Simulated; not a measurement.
# YCo3B2: a trial structure relaxed, part 2 of 2

Aim: relax YCo3B2 from this start, structure reported for this formula (P6/mmm, No. 191), and see where it ends.

DFT PBE, scalar-relativistic, plane waves, PAW.

## (4) Relaxing cell and atoms

Contents of input.yaml:

```yaml
crystal:
  lattice:
    - [5.0040480856, 0.0, 0.0]
    - [-2.5020240428, 4.3336327639, 0.0]
    - [0.0, 0.0, 3.010561498]
  atoms:
    - { symbol: "Y", position: [0.0, 0.0, 0.0] }
    - { symbol: Co, position: [0.5, 0.0, 0.5] }
    - { symbol: Co, position: [0.5, 0.5, 0.5] }
    - { symbol: Co, position: [0.0, 0.5, 0.5] }
    - { symbol: B, position: [0.3333333333, 0.6666666667, 0.0] }
    - { symbol: B, position: [0.6666666667, 0.3333333333, 0.0] }
basis:
  ecutwfc: 420
kpoints:
  mp_grid: { grid: [12, 12, 12] }
hamiltonian:
  xc: pbe
scf:
  occupations: { method: gaussian, width: 0.1 }
output:
  forces: true
  stress: true
  eigenvalues: true
  write_density: true
  write_potential: true
  elf: true
  volumetric_format: npy
relax:
  adjacent_minimum: "off"
  f_tol: 0.01
  max_steps: 80
  cell: { stress_tol: 0.05 }
```

Command:

```console
> dft run input.yaml --threads 1 --pin off --max-ram 2560MiB --backend cpu --events-out ev --progress --plain --runs-dir out
```

Output:

```text
Warning: RAYON_NUM_THREADS=1 ignored (pool sized by the plan → 1); use --threads N
Engine: dft, aarch64-unknown-linux-gnu
Pseudopotentials: kind: paw
Pseudopotential: Y, paw, valence charge 11, recommended cutoff 420 eV (normal), Y.paw
Pseudopotential: Co, paw, valence charge 17, recommended cutoff 420 eV (normal), Co.paw
Pseudopotential: B, paw, valence charge 3, recommended cutoff 420 eV (normal), B.paw
Functional definition: PBE
  parameter kappa = 0.804
  parameter beta = 0.06672455060314922
  exchange = pbe_x(kappa = kappa, mu = beta*pi^2/3)
  correlation = pbe_c(beta = beta)
Crystal: 6 atoms, lattice volume = 65.286 Å³
Basis set: ecut = 420 eV, 1289 PW (Γ), exchange–correlation on 72×72×48 points (8 copies of the dense FFT grid, shifted against one another)
Bands: 41, of which v1, the nominal top of the filled ones, is band 34 counted from 1 (33 counted from 0)
Symmetry: 24 space group operations
Space group: P6/mmm (ITA 191), of the structure as read, at distance tolerance 4.0e-5 Å
k-points: 133 of 1728
Non-local potential: Y, projectors of the file, l = 0: 3, l = 1: 2, l = 2: 2, l = 3: 1
Non-local potential: Co, projectors of the file, l = 0: 3, l = 1: 2, l = 2: 3, l = 3: 1
Non-local potential: B, projectors of the file, l = 0: 2, l = 1: 2, l = 2: 1
PAW form: soft (Blöchl's): semilocal exchange-correlation on the pseudo side does not see the compensation charge
PAW one-centre angular grid: Y, 590 points (default); XC on 64 Gauss nodes
PAW one-centre angular grid: Co, 590 points (default); XC on 64 Gauss nodes
PAW one-centre angular grid: B, 110 points (default); XC on 64 Gauss nodes
Initial density: superposition of atomic densities (neutral atoms: chi_scale 0, normalization atom), corrected by the library's trained network
Initial wavefunctions: pseudopotential atomic-orbital guess
Functional: x = pbe(κ = 0.804, μ = 0.2195149727645171), c = pbe(β = 0.06672455060314922)
SCF iter   1: F=—  HF=-19541.925902 eV  |F-HF|=—  |Δ(HF+E_count)|=         —  Δρ=3.64e-3  dr2=6.04e-3  ethr=1.77e-3  ⟨swp⟩=5.5  Hψ=19414  notcnv=0
preconditioner: auto → Kerker (q_TF=auto, 2.747 Å⁻¹)  [metal: Δε(μ)=0.021 eV  Ē_g=8.107 eV  σ=0.100 eV  W_gap=0.12  n_scr=26 (ndim 8)  ℏωp=29.8 eV  f_vac=0.000  D(μ)=2.86/eV (n_scr^D=26)]
SCF iter   2: F=—  HF=-19541.925887 eV  |F-HF|=—  |Δ(HF+E_count)|=   1.47e-5  Δρ=1.55e-3  dr2=1.47e-3  ethr=8.88e-6  ⟨swp⟩=1.9  Hψ=7213  notcnv=0  defer=1
SCF iter   3: F=—  HF=-19541.925664 eV  |F-HF|=—  |Δ(HF+E_count)|=   2.23e-4  Δρ=4.49e-4  dr2=2.28e-4  ethr=2.17e-6  ⟨swp⟩=2.0  Hψ=6566  notcnv=0  defer=1
SCF iter   4: F=—  HF=-19541.925633 eV  |F-HF|=—  |Δ(HF+E_count)|=   3.06e-5  Δρ=1.21e-4  dr2=1.29e-5  ethr=3.36e-7  ⟨swp⟩=2.0  Hψ=5937  notcnv=0  defer=1
SCF iter   5: F=—  HF=-19541.925632 eV  |F-HF|=—  |Δ(HF+E_count)|=   8.51e-7  Δρ=3.29e-5  dr2=3.90e-7  ethr=1.90e-8  ⟨swp⟩=2.0  Hψ=7181  notcnv=0  defer=1
SCF iter   6: F=—  HF=-19541.925632 eV  |F-HF|=—  |Δ(HF+E_count)|=   1.04e-8  Δρ=1.54e-5  dr2=1.18e-7  ethr=1.47e-10  ⟨swp⟩=11.2  Hψ=36199  notcnv=0
SCF iter   7: F=-19541.925632 eV  HF=-19541.925632 eV  |F-HF|=2.47e-8  |Δ(HF+E_count)|=   4.10e-9  Δρ=6.57e-6  dr2=1.97e-8  ethr=1.47e-10  ⟨swp⟩=7.3  Hψ=31727  notcnv=0
SCF 1 converged in 7 iterations: F = -19541.925632 eV  dr2 = 1.97e-8
relax step   1: F+E_penalty+E_count = -19541.92563234 eV  Δ(F+E_penalty+E_count) = +0.000e0 eV  max|allowed force component| = 7.401e-17 eV/Å  Δτ_max = 0.0000 Å  P = +0.086 GPa  Ω = 65.286 Å³  (7 SCF iters, dr2 threshold 1.00e-7 eV, accepted)
Crystal: 6 atoms, lattice volume = 65.329 Å³
Initial density: handed on by an earlier stage of this run
Initial wavefunctions: those handed on with the density
iter 1 solved again at ethr=2.30e-8 eV; its pass at ethr=3.10e-3 eV (dr2=1.56e-5 eV) is discarded
SCF iter   1: F=—  HF=-19541.925859 eV  |F-HF|=—  |Δ(HF+E_count)|=         —  Δρ=2.48e-4  dr2=2.03e-5  ethr=2.30e-8  ⟨swp⟩=3.0  Hψ=27184  notcnv=0
preconditioner: auto → Kerker (q_TF=auto, 2.747 Å⁻¹)  [metal: Δε(μ)=0.041 eV  Ē_g=8.104 eV  σ=0.100 eV  W_gap=0.22  n_scr=26 (ndim 8)  ℏωp=29.8 eV  f_vac=0.000  D(μ)=2.74/eV (n_scr^D=26)]
SCF iter   2: F=—  HF=-19541.925865 eV  |F-HF|=—  |Δ(HF+E_count)|=   5.70e-6  Δρ=1.21e-4  dr2=5.70e-6  ethr=2.30e-8  ⟨swp⟩=1.5  Hψ=5612  notcnv=0
SCF iter   3: F=—  HF=-19541.925864 eV  |F-HF|=—  |Δ(HF+E_count)|=   1.41e-6  Δρ=2.56e-5  dr2=5.33e-7  ethr=8.38e-9  ⟨swp⟩=2.4  Hψ=7435  notcnv=0
iter 4 did not close the SCF: its close was put off for the readings that it lacked (scf_convergence_deferred on its scf_iter line)
SCF iter   4: F=-19541.925863 eV  HF=-19541.925863 eV  |F-HF|=9.04e-8  |Δ(HF+E_count)|=   1.47e-7  Δρ=1.14e-5  dr2=9.65e-8  ethr=7.83e-10  ⟨swp⟩=2.0  Hψ=7847  notcnv=0
iter 5 did not close the SCF: its close was put off for the readings that it lacked (scf_convergence_deferred on its scf_iter line)
SCF iter   5: F=-19541.925863 eV  HF=-19541.925863 eV  |F-HF|=1.63e-9  |Δ(HF+E_count)|=   7.37e-9  Δρ=3.37e-6  dr2=3.79e-9  ethr=1.42e-10  ⟨swp⟩=2.3  Hψ=6930  notcnv=0
SCF iter   6: F=-19541.925863 eV  HF=-19541.925863 eV  |F-HF|=2.33e-10  |Δ(HF+E_count)|=  4.44e-10  Δρ=1.08e-6  dr2=3.04e-10  ethr=5.57e-12  ⟨swp⟩=4.8  Hψ=29319  notcnv=0
SCF 2 converged in 6 iterations: F = -19541.925863 eV  dr2 = 3.04e-10
relax step   2: F+E_penalty+E_count = -19541.92586349 eV  Δ(F+E_penalty+E_count) = -2.311e-4 eV  max|allowed force component| = 6.995e-29 eV/Å  Δτ_max = 0.0000 Å  P = -0.062 GPa  Ω = 65.329 Å³  energy of the carried Pulay correction = -5.006e-5 eV  (6 SCF iters, dr2 threshold 3.42e-7 eV, accepted)
Crystal: 6 atoms, lattice volume = 65.293 Å³
iter 1 solved again at ethr=1.20e-7 eV; its pass at ethr=3.10e-3 eV (dr2=8.16e-5 eV) is discarded
SCF iter   1: F=—  HF=-19541.925955 eV  |F-HF|=—  |Δ(HF+E_count)|=         —  Δρ=4.11e-4  dr2=8.84e-5  ethr=1.20e-7  ⟨swp⟩=2.1  Hψ=23536  notcnv=0
preconditioner: auto → Kerker (q_TF=auto, 2.747 Å⁻¹)  [metal: Δε(μ)=0.013 eV  Ē_g=8.108 eV  σ=0.100 eV  W_gap=0.07  n_scr=26 (ndim 8)  ℏωp=29.8 eV  f_vac=0.000  D(μ)=2.70/eV (n_scr^D=26)]
SCF iter   2: F=—  HF=-19541.925957 eV  |F-HF|=—  |Δ(HF+E_count)|=   2.06e-6  Δρ=1.44e-4  dr2=1.36e-5  ethr=1.20e-7  ⟨swp⟩=1.2  Hψ=5474  notcnv=0
SCF iter   3: F=—  HF=-19541.925955 eV  |F-HF|=—  |Δ(HF+E_count)|=   2.14e-6  Δρ=5.61e-5  dr2=2.24e-6  ethr=2.00e-8  ⟨swp⟩=1.2  Hψ=5477  notcnv=0
iter 4 did not close the SCF: its close was put off for the readings that it lacked (scf_convergence_deferred on its scf_iter line)
SCF iter   4: F=-19541.925955 eV  HF=-19541.925955 eV  |F-HF|=6.10e-8  |Δ(HF+E_count)|=   2.79e-7  Δρ=1.77e-5  dr2=1.24e-7  ethr=3.29e-9  ⟨swp⟩=2.1  Hψ=6507  notcnv=0
iter 5 did not close the SCF: its close was put off for the readings that it lacked (scf_convergence_deferred on its scf_iter line)
SCF iter   5: F=-19541.925955 eV  HF=-19541.925955 eV  |F-HF|=2.79e-9  |Δ(HF+E_count)|=   3.45e-8  Δρ=3.88e-6  dr2=5.55e-9  ethr=1.82e-10  ⟨swp⟩=2.0  Hψ=7819  notcnv=0
SCF iter   6: F=-19541.925955 eV  HF=-19541.925955 eV  |F-HF|=6.58e-10  |Δ(HF+E_count)|=  1.46e-11  Δρ=1.39e-6  dr2=1.07e-9  ethr=8.16e-12  ⟨swp⟩=5.3  Hψ=29915  notcnv=0
SCF 3 converged in 6 iterations: F = -19541.925955 eV  dr2 = 1.07e-9
relax step   3: F+E_penalty+E_count = -19541.92595496 eV  Δ(F+E_penalty+E_count) = -9.147e-5 eV  max|allowed force component| = 3.701e-17 eV/Å  Δτ_max = 0.0000 Å  P = +0.045 GPa  Ω = 65.293 Å³  energy of the carried Pulay correction = -2.359e-5 eV  (6 SCF iters, dr2 threshold 1.65e-7 eV, accepted)
Crystal: 6 atoms, lattice volume = 65.310 Å³
iter 1 solved again at ethr=1.01e-8 eV; its pass at ethr=3.10e-3 eV (dr2=6.88e-6 eV) is discarded
SCF iter   1: F=—  HF=-19541.925934 eV  |F-HF|=—  |Δ(HF+E_count)|=         —  Δρ=1.20e-4  dr2=7.49e-6  ethr=1.01e-8  ⟨swp⟩=2.6  Hψ=23102  notcnv=0
preconditioner: auto → Kerker (q_TF=auto, 2.747 Å⁻¹)  [metal: Δε(μ)=0.013 eV  Ē_g=8.107 eV  σ=0.100 eV  W_gap=0.07  n_scr=26 (ndim 8)  ℏωp=29.8 eV  f_vac=0.000  D(μ)=2.70/eV (n_scr^D=26)]
SCF iter   2: F=—  HF=-19541.925942 eV  |F-HF|=—  |Δ(HF+E_count)|=   8.73e-6  Δρ=3.47e-5  dr2=8.34e-7  ethr=1.01e-8  ⟨swp⟩=1.3  Hψ=5494  notcnv=0
SCF iter   3: F=—  HF=-19541.925942 eV  |F-HF|=—  |Δ(HF+E_count)|=   1.18e-7  Δρ=1.04e-5  dr2=8.38e-8  ethr=1.23e-9  ⟨swp⟩=1.4  Hψ=5501  notcnv=0
iter 4 did not close the SCF: its close was put off for the readings that it lacked (scf_convergence_deferred on its scf_iter line)
SCF iter   4: F=-19541.925942 eV  HF=-19541.925942 eV  |F-HF|=3.21e-9  |Δ(HF+E_count)|=   5.56e-9  Δρ=4.03e-6  dr2=6.43e-9  ethr=1.23e-10  ⟨swp⟩=2.0  Hψ=7004  notcnv=0
iter 5 did not close the SCF: its close was put off for the readings that it lacked (scf_convergence_deferred on its scf_iter line)
SCF iter   5: F=-19541.925942 eV  HF=-19541.925942 eV  |F-HF|=1.82e-10  |Δ(HF+E_count)|=  7.93e-10  Δρ=7.63e-7  dr2=2.78e-10  ethr=9.46e-12  ⟨swp⟩=2.5  Hψ=8766  notcnv=0
SCF iter   6: F=-19541.925942 eV  HF=-19541.925942 eV  |F-HF|=1.09e-11  |Δ(HF+E_count)|=  3.27e-11  Δρ=2.41e-7  dr2=2.30e-11  ethr=1.00e-12  ⟨swp⟩=4.9  Hψ=26535  notcnv=0
SCF 4 converged in 6 iterations: F = -19541.925942 eV  dr2 = 2.30e-11
relax step   4: F+E_penalty+E_count = -19541.92594236 eV  Δ(F+E_penalty+E_count) = +1.260e-5 eV  max|allowed force component| = 1.079e-16 eV/Å  Δτ_max = 0.0000 Å  P = -0.006 GPa  Ω = 65.310 Å³  energy of the carried Pulay correction = -3.858e-5 eV  (6 SCF iters, accepted)
Initial wavefunctions: pseudopotential atomic-orbital guess (no wavefunctions were taken with the density)
iter 1 solved again at ethr=1.83e-7 eV; its pass at ethr=3.10e-3 eV (dr2=1.24e-4 eV) is discarded
SCF iter   1: F=—  HF=-19541.925887 eV  |F-HF|=—  |Δ(HF+E_count)|=         —  Δρ=2.27e-4  dr2=7.00e-7  ethr=1.83e-7  ⟨swp⟩=3.1  Hψ=31973  notcnv=0
SCF iter   2: F=—  HF=-19541.925963 eV  |F-HF|=—  |Δ(HF+E_count)|=   7.62e-5  Δρ=1.16e-4  dr2=1.84e-7  ethr=1.03e-9  ⟨swp⟩=2.0  Hψ=7979  notcnv=0
SCF iter   3: F=—  HF=-19541.925986 eV  |F-HF|=—  |Δ(HF+E_count)|=   2.28e-5  Δρ=2.59e-6  dr2=2.53e-9  ethr=2.71e-10  ⟨swp⟩=1.0  Hψ=5459  notcnv=0
SCF iter   4: F=—  HF=-19541.925986 eV  |F-HF|=—  |Δ(HF+E_count)|=  8.73e-11  Δρ=7.68e-7  dr2=2.26e-10  ethr=3.73e-12  ⟨swp⟩=2.3  Hψ=8744  notcnv=0
iter 5 did not close the SCF: its close was put off for the readings that it lacked (scf_convergence_deferred on its scf_iter line)
SCF iter   5: F=-19541.925986 eV  HF=-19541.925986 eV  |F-HF|=1.82e-11  |Δ(HF+E_count)|=  3.64e-11  Δρ=1.90e-7  dr2=2.49e-11  ethr=1.00e-12  ⟨swp⟩=1.0  Hψ=5453  notcnv=0
SCF iter   6: F=-19541.925986 eV  HF=-19541.925986 eV  |F-HF|=3.64e-12  |Δ(HF+E_count)|=    0.00e0  Δρ=3.21e-8  dr2=9.18e-13  ethr=1.00e-12  ⟨swp⟩=4.1  Hψ=23198  notcnv=0
SCF 5 converged in 6 iterations: F = -19541.925986 eV  dr2 = 9.18e-13
relax step   5: F+E_penalty+E_count = -19541.92598609 eV  Δ(F+E_penalty+E_count) = -4.373e-5 eV  max|allowed force component| = 9.252e-17 eV/Å  Δτ_max = 0.0000 Å  P = -0.005 GPa  Ω = 65.310 Å³  stress off target by 7.53e-3 GPa  SCF on the basis re-selected at this cell (its energy is not comparable with the rows above)  (6 SCF iters)
basis re-selected at this cell: Δ(F+E_penalty+E_count) = -4.373e-5 eV, ΔP = +0.001 GPa vs the last step (what re-selecting the basis moved, of the pressure what is left beyond the Pulay correction that the steps carried, after the strain that the cell walked since its last selection, with what the two solves' SCF thresholds leave and, on support functions, any second-order correction that the steps lacked; it is no measure of the basis error at this ecutwfc). This SCF's stress stands 7.53e-3 GPa from its target on what of the cell is left free (relax.cell.stress_tol is 5.00e-2 GPa) and its largest allowed force component is 9.25e-17 eV/Å (relax.f_tol is 1.00e-2 eV/Å): within both
SCF converged after 6 iterations
Free energy (F): -19541.925986 eV
Harris-Foulkes:  -19541.925986 eV  (|F-HF|=3.64e-12)
Internal energy: -19541.912489 eV  (E = F + TS)
E sigma→0 (E₀):  -19541.919238 eV
Entropy (-TS):   -0.013497 eV (-2.250 meV/atom)
Fermi energy:    16.245099 eV
--- Per-component energies (eV) ---
  E_band       = -825.361580
  E_kinetic    = 1775.146083
  E_local      = -10745.366435  (includes V_loc(G=0)·N_el)
  E_nonlocal   = 1429.811389
  E_hartree    = 4568.211300
  E_xc         = -720.246289
  E_vxc        = -898.678511  (∫ρ·V_xc dr)
  E_paw        = -7526.178818  (= ΣΔE_a)
  E_vpaw       = -1522.696873  (= ΣTr[D̂ρ^β])
  E_aug_tail   = 0.000197  (compensation charges beyond the density's cutoff)
  E_ewald      = -8323.289915
  E_smearing   = -0.013497  (= −TS)
  E_closure    = 0.000000  (closes the sum)
  Σ components = -19541.925986   (vs F -19541.925986, Δ=0.00e0)
--- Forces (eV/Å), atoms counted from 1 ---
  atom   1  Y     -0.00000000     0.00000000     0.00000000
  atom   2  Co    -0.00000000     0.00000000     0.00000000
  atom   3  Co    -0.00000000     0.00000000     0.00000000
  atom   4  Co    -0.00000000     0.00000000     0.00000000
  atom   5  B     -0.00000000     0.00000000     0.00000000
  atom   6  B      0.00000000    -0.00000000     0.00000000
  max |Σ_I F_I| component: 1.85e-17 eV/Å
--- Stress (GPa, compression-positive) ---
       -0.003966       0.000000       0.000000
        0.000000      -0.003966       0.000000
        0.000000       0.000000      -0.007533
  P = ⅓ Tr σ = -0.0052 GPa (-0.052 kbar)
--- Band table (eV; the first three rows and the last of 133) ---
  k-point 0: bands = ["-78.5187", "-78.4926", "-78.4926", "-42.1223", "-41.9342", "-41.9342", "-41.8552", "-41.8289", "-41.8289", "-41.5585", "-41.5585", "-41.4867", "-25.3406", "-5.4237", "-5.4237", "-4.8512", "5.4520", "10.2651", "10.6191", "10.6191", "12.1072", "12.5341", "12.8012", "13.8008", "13.8008", "14.5576", "14.5576", "15.5087", "15.5087", "15.6496", "15.6496", "15.7196", "15.7196", "15.9031", "16.7784", "17.5734", "17.6839", "17.8585", "17.8585", "22.4911", "22.4911"]
  k-point 1: bands = ["-78.5186", "-78.4925", "-78.4925", "-42.1221", "-41.9341", "-41.9341", "-41.8569", "-41.8304", "-41.8304", "-41.5583", "-41.5583", "-41.4866", "-25.3290", "-5.4115", "-5.4115", "-4.9573", "5.5639", "10.1656", "10.7343", "10.7343", "12.2434", "12.5577", "12.8115", "13.8246", "13.8246", "14.3055", "14.3055", "15.5227", "15.5227", "15.5404", "15.5404", "15.8745", "16.0136", "16.0136", "16.7792", "17.2839", "17.8051", "17.8051", "18.0041", "21.7346", "21.7346"]
  k-point 2: bands = ["-78.5184", "-78.4922", "-78.4922", "-42.1217", "-41.9336", "-41.9336", "-41.8615", "-41.8347", "-41.8347", "-41.5580", "-41.5580", "-41.4863", "-25.2974", "-5.3778", "-5.3778", "-5.2381", "5.8930", "9.9413", "11.0727", "11.0727", "12.3238", "12.5730", "13.0578", "13.8445", "13.8445", "13.8887", "13.8887", "15.4446", "15.4446", "15.5616", "15.5616", "15.7978", "16.3041", "16.3041", "16.7739", "16.7814", "17.6333", "17.6333", "18.7505", "21.0040", "21.0040"]
  k-point 132: bands = ["-78.5042", "-78.5042", "-78.4912", "-42.0236", "-42.0236", "-41.9235", "-41.8661", "-41.8661", "-41.8522", "-41.5651", "-41.5235", "-41.5235", "-25.1648", "-6.2601", "-5.2440", "-5.2440", "9.1993", "9.1993", "10.7796", "10.7796", "11.8919", "13.2498", "13.2498", "13.4545", "13.4545", "13.8561", "14.1078", "15.3362", "15.3362", "15.3549", "15.3634", "15.3634", "15.7944", "15.7944", "15.9173", "16.4118", "17.8445", "19.5610", "19.5610", "20.2447", "20.2447"]
--- Relaxed structure (4 steps of the walk, 4 accepted, 1 SCFs on fresh bases) ---
  F+E_penalty+E_count = -19541.92598609 eV   max|allowed force component| = 9.252e-17 eV/Å   (the final SCF, on the basis selected at the relaxed cell)
  cell:  # Å, volume = 65.3096 Å³
    - [5.010828102210269, 0.0, 0.0]
    - [-2.5054140511051344, 4.3395044305110595, 0.0]
    - [0.0, 0.0, 3.0035005145833704]
  atoms:
    - { symbol: Y, position: [-2.687515253760553e-37, -5.207984332181105e-37, 0.0] }
    - { symbol: Co, position: [0.5, -1.2151963441755913e-36, 0.5] }
    - { symbol: Co, position: [0.5, 0.5, 0.5] }
    - { symbol: Co, position: [0.0, 0.5, 0.5] }
    - { symbol: B, position: [0.33333333333333337, 0.6666666666666669, 0.0] }
    - { symbol: B, position: [0.6666666666666667, 0.33333333333333337, 0.0] }
```

It took 2.2 min on 1 thread of Arm Neoverse V1, shared host; peak memory 0.56 GiB.

The steps of the relaxation:

| step | energy from step 1 (eV/cell) | largest force component (eV/Å) | pressure (GPa) | volume (Å³) |
| --- | --- | --- | --- | --- |
| 1 | 0.0000 | 0.0000 | 0.09 | 65.29 |
| 2 | -0.0002 | 0.0000 | -0.06 | 65.33 |
| 3 | -0.0003 | 0.0000 | 0.05 | 65.29 |
| 4 | -0.0003 | 0.0000 | -0.01 | 65.31 |
| 5 | -0.0004 | 0.0000 | -0.01 | 65.31 |

Step 1 is the start. Step 5 repeats the geometry before it on a plane-wave basis chosen anew for that cell, so its energy need not be comparable with the rows above.

|  | before | after | change |
| --- | --- | --- | --- |
| a (Å) | 5.004 | 5.011 | +0.1 % |
| b (Å) | 5.004 | 5.011 | +0.1 % |
| c (Å) | 3.011 | 3.004 | -0.2 % |
| volume (Å³/atom) | 10.88 | 10.88 | 0.0 % |
| shortest distance (Å) | 2.086 | 2.085 | -0.1 % |
| space group (0.01 Å) | P6/mmm | P6/mmm | same |

The run keeps the 24 symmetry operations of the start, so it could not have lowered the symmetry.

Density in a lattice plane of the grid's cell (edges 5.01 and 5.01 Å, at 0.000 of the third edge), which holds Y and B.

Ten even steps from '0' (0.16 e/Å³) to '9' (3.64 e/Å³):
```
997310000000000000014799
863100000000000000024799
420000000000000000013565
100000001111000000001221
000000011111000000000000
000000110011000000000000
000001100011000000000000
000011111110000000000000
000011111100000000000000
000000000000000000000000
000000000000000111111000
000000000000001111111000
000000000000011000110000
000000000000011001100000
000000000000011111000000
112210000000011110000000
456531000000000000000002
899742000000000000000136
999741000000000000001379
899630000000000000003699
```
Columns run along the first of these edges and rows up along the second, over one cell in 24 and 20 even steps from the bottom left corner. Atoms in the plane (fractional): Y at (1.00, 1.00), B at (0.33, 0.67), B at (0.67, 0.33).

ELF in the same plane.

Values, 12 rows by 12 columns:
```
0.78 0.80 0.24 0.16 0.40 0.50 0.50 0.40 0.15 0.23 0.81 0.79
0.70 0.24 0.15 0.47 0.62 0.62 0.63 0.48 0.13 0.21 0.71 0.81
0.10 0.16 0.47 0.57 0.25 0.26 0.61 0.48 0.15 0.09 0.21 0.23
0.21 0.40 0.62 0.25 0.01 0.26 0.63 0.40 0.22 0.15 0.13 0.15
0.34 0.50 0.62 0.26 0.26 0.62 0.50 0.34 0.40 0.48 0.48 0.40
0.36 0.50 0.63 0.61 0.63 0.50 0.36 0.50 0.63 0.61 0.63 0.50
0.34 0.40 0.48 0.48 0.40 0.34 0.50 0.62 0.26 0.26 0.62 0.50
0.21 0.15 0.13 0.15 0.22 0.40 0.63 0.26 0.01 0.25 0.62 0.40
0.10 0.23 0.21 0.09 0.15 0.48 0.61 0.26 0.25 0.57 0.47 0.16
0.70 0.81 0.71 0.21 0.13 0.48 0.63 0.62 0.62 0.47 0.15 0.24
0.78 0.79 0.81 0.23 0.15 0.40 0.50 0.50 0.40 0.16 0.24 0.80
0.33 0.78 0.70 0.10 0.21 0.34 0.36 0.34 0.21 0.10 0.70 0.78
```
Columns run along the first of these edges and rows up along the second, over one cell in 12 and 12 even steps from the bottom left corner. Atoms in the plane (fractional): Y at (1.00, 1.00), B at (0.33, 0.67), B at (0.67, 0.33).

Both are smooth fields of the valence electrons: close to the nuclei they are not physical.

Maxima of ELF outside the ion cores: 0.68 beside B, off the lines to its neighbours, 0.8 Å from B; 0.68 on the B–Co line, 0.7 Å from B.

## (5) Results

What follows sums up all 2 parts. Changes of volume or cell count from the first structure of part 1.

Formation energies count from the elements, computed with the same settings in runs not shown here.

```
                          quantity                                                                       value
                              cell  a = 5.011 Å, b = 5.011 Å, c = 3.004 Å, α = 90.00°, β = 90.00°, γ = 120.00°
                       space group                                                            P6/mmm (No. 191)
                            volume                                                               10.88 Å³/atom
                   gap on the mesh                                                                none (metal)
formation energy from the elements                                                              -0.494 eV/atom
```

**Reading.** The space group stayed P6/mmm, and from the first guess the volume went from 11.11 to 10.88 Å³/atom. With -0.49 eV/atom it lies under the elements, which doesn't yet make it stable against other compounds of them. A spin-polarised run here lost its starting moments, which speaks against magnetism, though one start doesn't rule it out.
